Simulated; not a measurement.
**WSi+ (sextet): one geometry, many settings**

What do other methods and options give for WSi+ (sextet) at this geometry, and how long do they take?

Computed with an electronic-structure code, Gaussian basis. Level: the settings change from run to run.

17 further runs of the same task are left out: 3 for a known fault of the program, 7 that didn't finish, 7 set aside as unsound or not needed.

## 1. The geometry

The geometry is a PBE0/def2-TZVP stationary point (not a proven minimum) of the parent state, kept for this charge and spin. No spin-orbit coupling is included. Elements past krypton take def2 core potentials.

2 atoms, charge 1, spin multiplicity 6.

Atoms are counted from 1 here; the program's logs count them from 0.

Bond lengths: W1–Si2 2.328 Å.

## 2. HF/def2-SVP

Contents of in.yaml:

```yaml
crystal:
  periodic: [false, false, false]
  atoms:
    - {symbol: W, position_ang: [0.000000, 0.000000, 0.000000]}
    - {symbol: Si, position_ang: [0.000000, 0.000000, 2.328000]}
basis:
  gaussian: {orbitals: def2-SVP, point_charges: [{charge: -1.00, position_ang: [3.312, 0.798, 0.301]}]}
total_charge: 1
magnetization: {spin_polarized: false, initial_magnetization: 5}
hamiltonian: {xc: hf}
output: {forces: true, orbitals: {seedname: orbitals}}
```

Launch:

```bash
dft run in.yaml --threads 1 --pin off --events-out ev --progress --plain --max-ram 2393MiB
```

Standard output:

```text
Functional definition: HF
  name "HF"
  cite "Fock, Z. Phys. 61, 126 (1930) doi:10.1007/BF01340294"
  parent pbe
  exchange = exact_x
  correlation = 0
483 factors; integrals over basis functions are off by at most 1.0e-3 eV
mean field evaluation 1: about -9659.4603 eV, gradient 1.4e1 eV
mean field evaluation 2: about -9659.4638 eV, gradient 1.4e1 eV
mean field evaluation 4: about -9660.7005 eV, gradient 6.0e0 eV
mean field evaluation 8: about -9660.9456 eV, gradient 4.3e-1 eV
mean field evaluation 16: about -9642.0877 eV, gradient 9.0e2 eV
mean field evaluation 32: about -9660.1584 eV, gradient 4.7e0 eV
mean field evaluation 64: about -9659.1664 eV, gradient 1.0e1 eV
mean field evaluation 96: about -9660.6015 eV, gradient 1.8e0 eV
mean field evaluation 128: about -9659.2684 eV, gradient 2.1e0 eV
mean field evaluation 160: about -9659.8497 eV, gradient 9.2e-2 eV
mean field evaluation 192: about -9659.1368 eV, gradient 8.0e-2 eV
mean field -9660.94812131 eV, -355.0332950325 hartree, gradient 1.7e-5 eV, S^2 8.750000; 2 other end points of the search recorded, 0 dependent functions left out
the calculation of the forces begins
reference -9660.94812131 eV, -355.0332950325 hartree; 16, 11 occupied and 34, 39 virtual orbitals, 483 factors
Total energy: -9660.94812131 eV, -355.0332950325 hartree
Atom 0 at     0.000000     0.000000     0.000000 Å, force     1.131999     0.272746    -1.773201 eV/Å
Atom 1 at     0.000000     0.000000     2.328000 Å, force     0.173726     0.041858     1.769756 eV/Å
Dipole moment:     0.482231     0.116190    -0.100841 e Å
```

Run time: 8.5 s. Hardware: 1 thread of Intel Xeon at 2.50GHz, shared host.

## 3. CCSD(T) on ROHF/def2-SVP

Contents of in.yaml:

```yaml
crystal:
  periodic: [false, false, false]
  atoms:
    - {symbol: W, position_ang: [0.000000, 0.000000, 0.000000]}
    - {symbol: Si, position_ang: [0.000000, 0.000000, 2.328000]}
basis:
  gaussian: {orbitals: def2-SVP}
total_charge: 1
magnetization: {spin_polarized: false, initial_magnetization: 5}
correlation: {method: ccsd_t, electrons: valence}
scf: {omitted_lower_state_checks: [cluster_reference]}
```

Same command.

Standard output (excerpt; [...] marks lines left out):

```text
Functional definition: HF
  name "HF"
  cite "Fock, Z. Phys. 61, 126 (1930) doi:10.1007/BF01340294"
  parent pbe
[...]
483 factors; integrals over basis functions are off by at most 1.0e-3 eV
[...]
mean field -9656.67814631 eV, -354.8763763453 hartree, gradient 2.7e-6 eV, S^2 8.750000; 14 other end points of the search recorded, 0 dependent functions left out
5 core orbitals not correlated: weight in the atoms' cores, before any rotation towards them, 1.000 or more for the frozen orbitals, at most 0.000 for the correlated occupied ones
reference -9656.67814631 eV, -354.8763763453 hartree; 11, 6 occupied and 34, 39 virtual orbitals, 483 factors
second order -7.42023073 eV of doubles, -0.11418378 eV of singles
cycle   1  -7.48784003 eV  change    4.9e-2 eV  update   1.2e-1
[...]
cycle  13  -7.91871093 eV  change   -1.3e-5 eV  update   1.7e-5
perturbative correction -0.32050154 eV, -0.0117782144 hartree
Total energy: -9664.91735878 eV, -355.1791618190 hartree
Checks for a lower state left out: cluster_reference
```

Wall time 19 s (1 thread of Intel Xeon at 2.50GHz, shared host).

From the report: correlation -8.2392 eV; T1 0.040; largest double amplitude 0.07.

## 4. CCSDT on ROHF/def2-SVP

Edit in.yaml of step 3 so:

```diff
@@ -9,3 +9,2 @@
 magnetization: {spin_polarized: false, initial_magnetization: 5}
-correlation: {method: ccsd_t, electrons: valence}
-scf: {omitted_lower_state_checks: [cluster_reference]}
+correlation: {method: ccsdt, electrons: outside_noble_gas}
```

The command is unchanged.

Standard output (excerpt; [...] marks lines left out):

```text
Functional definition: HF
  name "HF"
  cite "Fock, Z. Phys. 61, 126 (1930) doi:10.1007/BF01340294"
  parent pbe
[...]
828 factors; integrals over basis functions are off by at most 1.2e-7 eV
[...]
mean field -9656.67817816 eV, -354.8763775159 hartree, gradient 2.7e-6 eV, S^2 8.750000; 26 other end points of the search recorded, 0 dependent functions left out
[...]
determinant -9656.67817816 eV, -354.8763775159 hartree, with singles and doubles -9661.29631047 eV, -355.0460907481 hartree
determinant -9655.61017658 eV, -354.8371291817 hartree, with singles and doubles -9660.75386896 eV, -355.0261563901 hartree
determinant -9654.73938843 eV, -354.8051283075 hartree, with singles and doubles -9659.00036396 eV, -354.9617162699 hartree
determinant -9654.72219167 eV, -354.8044963383 hartree, with singles and doubles -9658.98075023 eV, -354.9609954788 hartree
[...]
determinant -9653.21052286 eV, -354.7489435339 hartree, with singles and doubles -9657.51640246 eV, -354.9071816905 hartree
determinant -9656.67817816 eV, -354.8763775159 hartree, with singles and doubles -9661.29907537 eV, -355.0461923561 hartree
determinant -9655.61017658 eV, -354.8371291817 hartree, with singles and doubles -9660.76308139 eV, -355.0264949406 hartree
unrestricted determinant -9657.03709756 eV, -354.8895675604 hartree, S^2 9.3045
9 core orbitals not correlated: weight in the atoms' cores, before any rotation towards them, 0.999 or more for the frozen orbitals, at most 0.001 for the correlated occupied ones
reference -9656.67817816 eV, -354.8763775159 hartree; 7, 2 occupied and 34, 39 virtual orbitals, 828 factors
second order -3.88516783 eV of doubles, -0.03838411 eV of singles
cycle   1  -4.29064293 eV  change   -3.7e-1 eV  update   1.1e-1
[...]
cycle  26  -4.86470493 eV  change   -2.4e-7 eV  update   4.0e-7
Total energy: -9661.54288310 eV, -355.0551521248 hartree
```

It took 1.8 min on 1 thread of Intel Xeon at 2.50GHz, shared host.

From the report: correlation -4.8647 eV; T1 0.052; largest double amplitude 0.09.

## 5. The runs in one table

```
                              level         correlated  functions  energy (eV)     time
HF/def2-SVP (beside a point charge)                            50   -9660.9481    8.5 s
           CCSD(T) on ROHF/def2-SVP            valence         50   -9664.9174     19 s
             CCSDT on ROHF/def2-SVP  outside noble gas         50   -9661.5429  1.8 min
```

## 6. Results

| quantity | value |
| --- | --- |
| runs | 3 |
| quickest | HF/def2-SVP (beside a point charge), 8.5 s |
| slowest | CCSDT on ROHF/def2-SVP, 1.8 min |

What this shows: Total energies in different bases, with other cores or another treatment of relativity can't be set against each other. CCSDT on ROHF/def2-SVP took 13 times as long as HF/def2-SVP (beside a point charge); the jobs differ in more than the method.
